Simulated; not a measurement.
**Cu3Sn: a listed cell, distorted in several ways**

A set of self-consistent runs on Cu3Sn under further strains and shifts, distortions that keep the symmetry, other functionals, to map its energy surface near the listed cell.

Program: an electronic-structure code. Level of theory: DFT PBEsol, scalar-relativistic, plane waves, PAW. These are calculated values, not measurements.

**1. Starting point**

The structure is cubic, space group Fm-3m (No. 225). Conventional cell: a = 6.166 Å, b = 6.166 Å, c = 6.166 Å, α = 90.00°, β = 90.00°, γ = 90.00°. Cu (site symmetry m-3m) is surrounded by 8 Cu at 2.67 Å. Around Cu (site symmetry -43m) lie 4 Sn at 2.67 Å and 4 Cu at 2.67 Å. Sn (site symmetry m-3m) is surrounded by 8 Cu at 2.67 Å.

Structure file:

```cif
data_structure
_symmetry_space_group_name_H-M 'P 1'
_symmetry_Int_Tables_number 1
_cell_length_a 4.3601
_cell_length_b 4.3601
_cell_length_c 4.3601
_cell_angle_alpha 60.000
_cell_angle_beta 60.000
_cell_angle_gamma 60.000
_cell_volume 58.61
loop_
_atom_site_label
_atom_site_type_symbol
_atom_site_fract_x
_atom_site_fract_y
_atom_site_fract_z
_atom_site_occupancy
Cu1 Cu 0.50000 0.50000 0.50000 1
Cu2 Cu 0.75000 0.75000 0.75000 1
Cu3 Cu 0.25000 0.25000 0.25000 1
Sn1 Sn 0.00000 0.00000 0.00000 1
```

The structure comes from the Materials Project (structure only).

**2. A distortion that keeps the symmetry**

The change: strain xx, yy, zz, yz, xz, xy = +1.5, +1.5, +1.5, +0.0, +0.0, +0.0 %.

Input file input.yaml:

```yaml
crystal:
  lattice:
    - [0.0, 3.1284379582, 3.1284379582]
    - [3.1284379582, 0.0, 3.1284379582]
    - [3.1284379582, 3.1284379582, 0.0]
  atoms:
    - { symbol: Cu, position: [0.5, 0.5, 0.5] }
    - { symbol: Cu, position: [0.75, 0.75, 0.75] }
    - { symbol: Cu, position: [0.25, 0.25, 0.25] }
    - { symbol: Sn, position: [0.0, 0.0, 0.0] }
basis:
  ecutwfc: 420
kpoints:
  mp_grid: { grid: [12, 12, 12] }
hamiltonian:
  xc: pbesol
scf:
  occupations: { method: gaussian, width: 0.1 }
output:
  forces: true
  stress: true
  eigenvalues: true
```

Launch:

```console
> dft run input.yaml --threads 1 --pin off --max-ram 1331MiB --backend cpu --events-out ev --progress --plain --runs-dir out
```

The program printed, shortened:

```text
Warning: RAYON_NUM_THREADS=1 ignored (pool sized by the plan → 1); use --threads N
[...]
Pseudopotentials: kind: paw
Pseudopotential: Cu, paw, valence charge 19, recommended cutoff 420 eV (normal), Cu.paw
Pseudopotential: Sn, paw, valence charge 14, recommended cutoff 420 eV (normal), Sn.paw
Functional definition: PBEsol
[...]
Crystal: 4 atoms, lattice volume = 61.237 Å³
Basis set: ecut = 420 eV, 1243 PW (Γ), exchange–correlation on 60×60×60 points (8 copies of the dense FFT grid, shifted against one another)
Bands: 43, of which v1, the nominal top of the filled ones, is band 36 counted from 1 (35 counted from 0)
Symmetry: 48 space group operations
Space group: Fm-3m (ITA 225), of the structure as read, at distance tolerance 3.9e-5 Å
k-points: 72 of 1728
[...]
SCF iter   1: F=—  HF=-25715.710464 eV  |F-HF|=—  |Δ(HF+E_count)|=         —  Δρ=1.49e-2  dr2=7.30e-2  ethr=1.77e-3  ⟨swp⟩=6.4  Hψ=11531  notcnv=0  defer=15
[...]
SCF iter   7: F=-25715.693879 eV  HF=-25715.693879 eV  |F-HF|=9.04e-8  |Δ(HF+E_count)|=   3.63e-7  Δρ=1.13e-5  dr2=9.63e-8  ethr=1.41e-10  ⟨swp⟩=6.9  Hψ=15733  notcnv=0
[...]
SCF converged after 7 iterations
Free energy (F): -25715.693879 eV
[...]
E sigma→0 (E₀):  -25715.690558 eV
Entropy (-TS):   -0.006643 eV (-1.661 meV/atom)
Fermi energy:    14.725087 eV
[...]
--- Forces (eV/Å), atoms counted from 1 ---
  atom   1  Cu     0.00000000    -0.00000000     0.00000000
  atom   2  Cu     0.00000000    -0.00000000    -0.00000000
  atom   3  Cu     0.00000000    -0.00000000    -0.00000000
  atom   4  Sn    -0.00000000     0.00000000     0.00000000
[...]
--- Stress (GPa, compression-positive) ---
       -9.958986       0.000000      -0.000000
        0.000000      -9.958986       0.000000
       -0.000000      -0.000000      -9.958986
  P = ⅓ Tr σ = -9.9590 GPa (-99.590 kbar)
--- Band table (eV; the first three rows and the last of 72) ---
[...]
```

Run time: 20 s. Hardware: 1 thread of an x86-64 CPU, shared host; peak memory 0.46 GiB.

**3. A change within a subgroup**

What differs from the listed cell: strain xx, yy, zz, yz, xz, xy = +2.2, +3.7, +2.2, +0.0, +0.0, +0.0 %; atoms moved by 0.25 Å root mean square, at most 0.39 Å.

Input file input.yaml:

```yaml
crystal:
  lattice:
    - [0.0, 3.1985151165, 3.1522697415]
    - [3.1522697415, 0.0, 3.1522697415]
    - [3.1522697415, 3.1985151165, 0.0]
  atoms:
    - { symbol: Cu, position: [0.5086438754, 0.4913561246, 0.5086438754] }
    - { symbol: Cu, position: [0.7142659188, 0.7857340812, 0.7142659188] }
    - { symbol: Cu, position: [0.2142659188, 0.2857340812, 0.2142659188] }
    - { symbol: Sn, position: [0.062824287, -0.062824287, 0.062824287] }
basis:
  ecutwfc: 420
kpoints:
  mp_grid: { grid: [10, 10, 10] }
hamiltonian:
  xc: pbesol
scf:
  occupations: { method: gaussian, width: 0.1 }
output:
  forces: true
  stress: true
  eigenvalues: true
```

Launch:

```console
> dft run input.yaml --threads 1 --pin off --max-ram 1331MiB --backend cpu --events-out ev --progress --plain --runs-dir out
```

The program printed, shortened:

```text
Warning: RAYON_NUM_THREADS=1 ignored (pool sized by the plan → 1); use --threads N
[...]
[... 4 set-up lines as earlier in the session ...]
[...]
Crystal: 4 atoms, lattice volume = 63.566 Å³
Basis set: ecut = 420 eV, 1243 PW (Γ), exchange–correlation on 64×60×64 points (8 copies of the dense FFT grid, shifted against one another)
Bands: 43, of which v1, the nominal top of the filled ones, is band 36 counted from 1 (35 counted from 0)
Symmetry: 8 space group operations
Space group: I4mm (ITA 107), of the structure as read, at distance tolerance 4.0e-5 Å
k-points: 102 of 1000 (time reversal used)
[...]
SCF iter   1: F=—  HF=-25714.736760 eV  |F-HF|=—  |Δ(HF+E_count)|=         —  Δρ=1.52e-2  dr2=8.04e-2  ethr=1.77e-3  ⟨swp⟩=6.6  Hψ=16765  notcnv=0  defer=22
[...]
SCF iter   8: F=-25714.718786 eV  HF=-25714.718786 eV  |F-HF|=8.30e-9  |Δ(HF+E_count)|=   5.81e-8  Δρ=5.55e-6  dr2=1.86e-8  ethr=1.41e-10  ⟨swp⟩=9.0  Hψ=19603  notcnv=0
[...]
SCF converged after 8 iterations
Free energy (F): -25714.718786 eV
[...]
E sigma→0 (E₀):  -25714.716301 eV
Entropy (-TS):   -0.004970 eV (-1.242 meV/atom)
Fermi energy:    13.903164 eV
[...]
--- Forces (eV/Å), atoms counted from 1 ---
  atom   1  Cu     0.00000000    -0.08027627    -0.00000000
  atom   2  Cu    -0.00000000     1.26067024     0.00000000
  atom   3  Cu    -0.00000000     1.26067024     0.00000000
  atom   4  Sn     0.00000000    -2.44102807    -0.00000000
[...]
--- Stress (GPa, compression-positive) ---
       -0.901664       0.000000       0.000000
        0.000000      -8.399041      -0.000000
        0.000000      -0.000000      -0.901664
  P = ⅓ Tr σ = -3.4008 GPa (-34.008 kbar)
--- Band table (eV; the first three rows and the last of 102) ---
[...]
```

Run time: 47 s. Hardware: 1 thread of an x86-64 CPU, shared host; peak memory 0.49 GiB.

**4. Functional and cell changed: PBE**

What differs from the listed cell: strain xx, yy, zz, yz, xz, xy = +2.2, +2.2, +2.2, +0.0, +0.0, +0.0 %.

Input file input.yaml:

```yaml
crystal:
  lattice:
    - [0.0, 3.151098192, 3.151098192]
    - [3.151098192, 0.0, 3.151098192]
    - [3.151098192, 3.151098192, 0.0]
  atoms:
    - { symbol: Cu, position: [0.5, 0.5, 0.5] }
    - { symbol: Cu, position: [0.75, 0.75, 0.75] }
    - { symbol: Cu, position: [0.25, 0.25, 0.25] }
    - { symbol: Sn, position: [0.0, 0.0, 0.0] }
basis:
  ecutwfc: 420
kpoints:
  mp_grid: { grid: [12, 12, 12] }
hamiltonian:
  xc: pbe
scf:
  occupations: { method: gaussian, width: 0.1 }
output:
  forces: true
  stress: true
  eigenvalues: true
```

Launch:

```console
> dft run input.yaml --threads 1 --pin off --max-ram 1331MiB --backend cpu --events-out ev --progress --plain --runs-dir out
```

The program printed, shortened:

```text
Warning: RAYON_NUM_THREADS=1 ignored (pool sized by the plan → 1); use --threads N
[...]
[... 3 set-up lines as earlier in the session ...]
Functional definition: PBE
[...]
Crystal: 4 atoms, lattice volume = 62.577 Å³
Basis set: ecut = 420 eV, 1243 PW (Γ), exchange–correlation on 60×60×60 points (8 copies of the dense FFT grid, shifted against one another)
Bands: 43, of which v1, the nominal top of the filled ones, is band 36 counted from 1 (35 counted from 0)
[... 1 set-up line as earlier in the session ...]
Space group: Fm-3m (ITA 225), of the structure as read, at distance tolerance 4.0e-5 Å
k-points: 72 of 1728
[...]
SCF iter   1: F=—  HF=-25899.378060 eV  |F-HF|=—  |Δ(HF+E_count)|=         —  Δρ=1.94e-3  dr2=1.69e-3  ethr=1.77e-3  ⟨swp⟩=6.3  Hψ=11387  notcnv=0  defer=17
[...]
SCF iter   7: F=-25899.377769 eV  HF=-25899.377769 eV  |F-HF|=2.27e-8  |Δ(HF+E_count)|=   1.91e-7  Δρ=6.18e-6  dr2=2.53e-8  ethr=1.41e-10  ⟨swp⟩=6.8  Hψ=15224  notcnv=0
[...]
SCF converged after 7 iterations
Free energy (F): -25899.377769 eV
[...]
E sigma→0 (E₀):  -25899.374437 eV
Entropy (-TS):   -0.006665 eV (-1.666 meV/atom)
Fermi energy:    14.487808 eV
[...]
--- Forces (eV/Å), atoms counted from 1 ---
  atom   1  Cu     0.00000000    -0.00000000     0.00000000
  atom   2  Cu    -0.00000000    -0.00000000    -0.00000000
  atom   3  Cu     0.00000000     0.00000000     0.00000000
  atom   4  Sn    -0.00000000    -0.00000000    -0.00000000
[...]
--- Stress (GPa, compression-positive) ---
       -5.905213      -0.000000      -0.000000
       -0.000000      -5.905213       0.000000
        0.000000       0.000000      -5.905213
  P = ⅓ Tr σ = -5.9052 GPa (-59.052 kbar)
--- Band table (eV; the first three rows and the last of 72) ---
[...]
```

It took 20 s on 1 thread of an x86-64 CPU, shared host; peak memory 0.46 GiB.

**5. A distortion that keeps the symmetry**

Against the listed cell: strain xx, yy, zz, yz, xz, xy = -1.7, -1.7, -1.7, +0.0, +0.0, +0.0 %.

Changes to input.yaml since step 4:

```diff
@@ -2,5 +2,5 @@
   lattice:
-    - [0.0, 3.151098192, 3.151098192]
-    - [3.151098192, 0.0, 3.151098192]
-    - [3.151098192, 3.151098192, 0.0]
+    - [0.0, 3.0305827448, 3.0305827448]
+    - [3.0305827448, 0.0, 3.0305827448]
+    - [3.0305827448, 3.0305827448, 0.0]
   atoms:
@@ -15,3 +15,3 @@
 hamiltonian:
-  xc: pbe
+  xc: pbesol
 scf:
@@ -22 +22,2 @@
   eigenvalues: true
+  populations: true
```

Launch:

```console
> dft run input.yaml --threads 1 --pin off --max-ram 1331MiB --backend cpu --events-out ev --progress --plain --runs-dir out
```

The program printed, shortened:

```text
Warning: RAYON_NUM_THREADS=1 ignored (pool sized by the plan → 1); use --threads N
[...]
[... 4 set-up lines as earlier in the session ...]
[...]
Crystal: 4 atoms, lattice volume = 55.668 Å³
Basis set: ecut = 420 eV, 1067 PW (Γ), exchange–correlation on 60×60×60 points (8 copies of the dense FFT grid, shifted against one another)
Bands: 43, of which v1, the nominal top of the filled ones, is band 36 counted from 1 (35 counted from 0)
[... 1 set-up line as earlier in the session ...]
Space group: Fm-3m (ITA 225), of the structure as read, at distance tolerance 3.8e-5 Å
k-points: 72 of 1728
[...]
SCF converged after 8 iterations
Free energy (F): -25715.894307 eV
[...]
E sigma→0 (E₀):  -25715.891749 eV
Entropy (-TS):   -0.005115 eV (-1.279 meV/atom)
Fermi energy:    16.698250 eV
[...]
--- Forces (eV/Å), atoms counted from 1 ---
  atom   1  Cu     0.00000000    -0.00000000     0.00000000
  atom   2  Cu    -0.00000000    -0.00000000    -0.00000000
  atom   3  Cu    -0.00000000     0.00000000    -0.00000000
  atom   4  Sn    -0.00000000     0.00000000     0.00000000
[...]
--- Stress (GPa, compression-positive) ---
       -0.571520       0.000000      -0.000000
        0.000000      -0.571520       0.000000
       -0.000000       0.000000      -0.571520
  P = ⅓ Tr σ = -0.5715 GPa (-5.715 kbar)
--- Band table (eV; the first three rows and the last of 72) ---
[...]
--- Löwdin populations: 4 sites ---
  site symbol       q [e]
     0     Cu     18.5792
     1     Cu     18.4814
     2     Cu     18.4814
     3     Sn     14.9885
  spilling = 0.006612 (of n_electrons = 71.000000)
```

It took 23 s on 1 thread of an x86-64 CPU, shared host; peak memory 0.44 GiB.

Per atom:

| atom | Löwdin electrons |
| --- | --- |
| Cu1 | 18.58 |
| Cu2 | 18.48 |
| Cu3 | 18.48 |
| Sn4 | 14.99 |

The Löwdin counts miss 0.47 of the 71 electrons, which the atomic orbitals do not span, so they are no charges.

**6. A distortion that keeps the symmetry**

Against the listed cell: strain xx, yy, zz, yz, xz, xy = -3.5, -3.5, -3.5, +0.0, +0.0, +0.0 %.

Changes to input.yaml since step 5:

```diff
@@ -2,5 +2,5 @@
   lattice:
-    - [0.0, 3.0305827448, 3.0305827448]
-    - [3.0305827448, 0.0, 3.0305827448]
-    - [3.0305827448, 3.0305827448, 0.0]
+    - [0.0, 2.9748416528, 2.9748416528]
+    - [2.9748416528, 0.0, 2.9748416528]
+    - [2.9748416528, 2.9748416528, 0.0]
   atoms:
```

Launch:

```console
> dft run input.yaml --threads 1 --pin off --max-ram 1331MiB --backend cpu --events-out ev --progress --plain --runs-dir out
```

The program printed, shortened:

```text
Warning: RAYON_NUM_THREADS=1 ignored (pool sized by the plan → 1); use --threads N
[...]
[... 4 set-up lines as earlier in the session ...]
[...]
Crystal: 4 atoms, lattice volume = 52.653 Å³
Basis set: ecut = 420 eV, 965 PW (Γ), exchange–correlation on 60×60×60 points (8 copies of the dense FFT grid, shifted against one another)
Bands: 43, of which v1, the nominal top of the filled ones, is band 36 counted from 1 (35 counted from 0)
[... 1 set-up line as earlier in the session ...]
Space group: Fm-3m (ITA 225), of the structure as read, at distance tolerance 3.7e-5 Å
k-points: 72 of 1728
[...]
SCF converged after 6 iterations
Free energy (F): -25715.832272 eV
[...]
E sigma→0 (E₀):  -25715.830539 eV
Entropy (-TS):   -0.003467 eV (-0.867 meV/atom)
Fermi energy:    17.935009 eV
[...]
--- Forces (eV/Å), atoms counted from 1 ---
  atom   1  Cu     0.00000000    -0.00000000    -0.00000000
  atom   2  Cu     0.00000000    -0.00000000     0.00000000
  atom   3  Cu    -0.00000000     0.00000000     0.00000000
  atom   4  Sn    -0.00000000     0.00000000     0.00000000
[...]
--- Stress (GPa, compression-positive) ---
        7.621086       0.000000       0.000000
        0.000000       7.621086       0.000000
       -0.000000      -0.000000       7.621086
  P = ⅓ Tr σ = 7.6211 GPa (76.211 kbar)
--- Band table (eV; the first three rows and the last of 72) ---
[...]
--- Löwdin populations: 4 sites ---
  site symbol       q [e]
     0     Cu     18.5713
     1     Cu     18.4697
     2     Cu     18.4697
     3     Sn     15.0054
  spilling = 0.006814 (of n_electrons = 71.000000)
```

It took 18 s on 1 thread of an x86-64 CPU, shared host; peak memory 0.43 GiB.

Site by site:

| atom | Löwdin electrons |
| --- | --- |
| Cu1 | 18.57 |
| Cu2 | 18.47 |
| Cu3 | 18.47 |
| Sn4 | 15.01 |

The Löwdin counts miss 0.48 of the 71 electrons, which the atomic orbitals do not span, so they are no charges.

**7. A change within the space group**

What differs from the listed cell: strain xx, yy, zz, yz, xz, xy = -2.9, -2.9, -2.9, +0.0, +0.0, +0.0 %.

Changes to input.yaml since step 6:

```diff
@@ -2,5 +2,5 @@
   lattice:
-    - [0.0, 2.9748416528, 2.9748416528]
-    - [2.9748416528, 0.0, 2.9748416528]
-    - [2.9748416528, 2.9748416528, 0.0]
+    - [0.0, 2.993247312, 2.993247312]
+    - [2.993247312, 0.0, 2.993247312]
+    - [2.993247312, 2.993247312, 0.0]
   atoms:
@@ -22,2 +22 @@
   eigenvalues: true
-  populations: true
```

Launch:

```console
> dft run input.yaml --threads 1 --pin off --max-ram 1331MiB --backend cpu --events-out ev --progress --plain --runs-dir out
```

The program printed, shortened:

```text
Warning: RAYON_NUM_THREADS=1 ignored (pool sized by the plan → 1); use --threads N
[...]
[... 4 set-up lines as earlier in the session ...]
[...]
Crystal: 4 atoms, lattice volume = 53.636 Å³
Basis set: ecut = 420 eV, 1067 PW (Γ), exchange–correlation on 60×60×60 points (8 copies of the dense FFT grid, shifted against one another)
Bands: 43, of which v1, the nominal top of the filled ones, is band 36 counted from 1 (35 counted from 0)
[... 2 set-up lines as earlier in the session ...]
k-points: 72 of 1728
[...]
SCF iter   1: F=—  HF=-25715.886386 eV  |F-HF|=—  |Δ(HF+E_count)|=         —  Δρ=1.54e-2  dr2=6.93e-2  ethr=1.77e-3  ⟨swp⟩=6.1  Hψ=11162  notcnv=0  defer=22
[...]
SCF iter   8: F=-25715.869711 eV  HF=-25715.869711 eV  |F-HF|=2.72e-8  |Δ(HF+E_count)|=   2.37e-8  Δρ=5.86e-6  dr2=3.27e-8  ethr=1.41e-10  ⟨swp⟩=7.9  Hψ=13027  notcnv=0
[...]
SCF converged after 8 iterations
Free energy (F): -25715.869711 eV
[...]
E sigma→0 (E₀):  -25715.867719 eV
Entropy (-TS):   -0.003984 eV (-0.996 meV/atom)
Fermi energy:    17.516989 eV
[...]
--- Forces (eV/Å), atoms counted from 1 ---
  atom   1  Cu     0.00000000    -0.00000000     0.00000000
  atom   2  Cu    -0.00000000     0.00000000    -0.00000000
  atom   3  Cu     0.00000000     0.00000000    -0.00000000
  atom   4  Sn    -0.00000000    -0.00000000     0.00000000
[...]
--- Stress (GPa, compression-positive) ---
        4.641886      -0.000000      -0.000000
       -0.000000       4.641886      -0.000000
        0.000000      -0.000000       4.641886
  P = ⅓ Tr σ = 4.6419 GPa (46.419 kbar)
--- Band table (eV; the first three rows and the last of 72) ---
[...]
```

Run time: 18 s. Hardware: 1 thread of an x86-64 CPU, shared host; peak memory 0.45 GiB.

**8. All points side by side**

| step | case | energy (meV/atom) | pressure (GPa) | largest force (eV/Å) | gap on the mesh (eV) |
| --- | --- | --- | --- | --- | --- |
| 2 | a distortion that keeps the symmetry | +0.0 | -10.0 | 0.00 | 0.00 |
| 3 | a change within a subgroup | +243.6* | -3.4 | 2.44 | 0.00 |
| 4 | functional and cell changed: PBE | n/a | -5.9 | 0.00 | 0.00 |
| 5 | a distortion that keeps the symmetry | -50.3 | -0.6 | 0.00 | 0.00 |
| 6 | a distortion that keeps the symmetry | -35.0 | 7.6 | 0.00 | 0.00 |
| 7 | a change within the space group | -44.3 | 4.6 | 0.00 | 0.00 |

Energies are counted from step 2, with the smearing taken to zero; a star marks another k mesh, which can shift energies by itself, so starred rows don't rank against the others. Other atoms or functionals have another zero of energy (n/a). A gap of 0.00 means none on the mesh at this level.

**Reading.** Among the distorted cells of the listed formula and level the largest force, 2.44 eV/Å, acts on Sn4 in step 3. The distorted cells of the listed formula and level show no gap on the mesh.
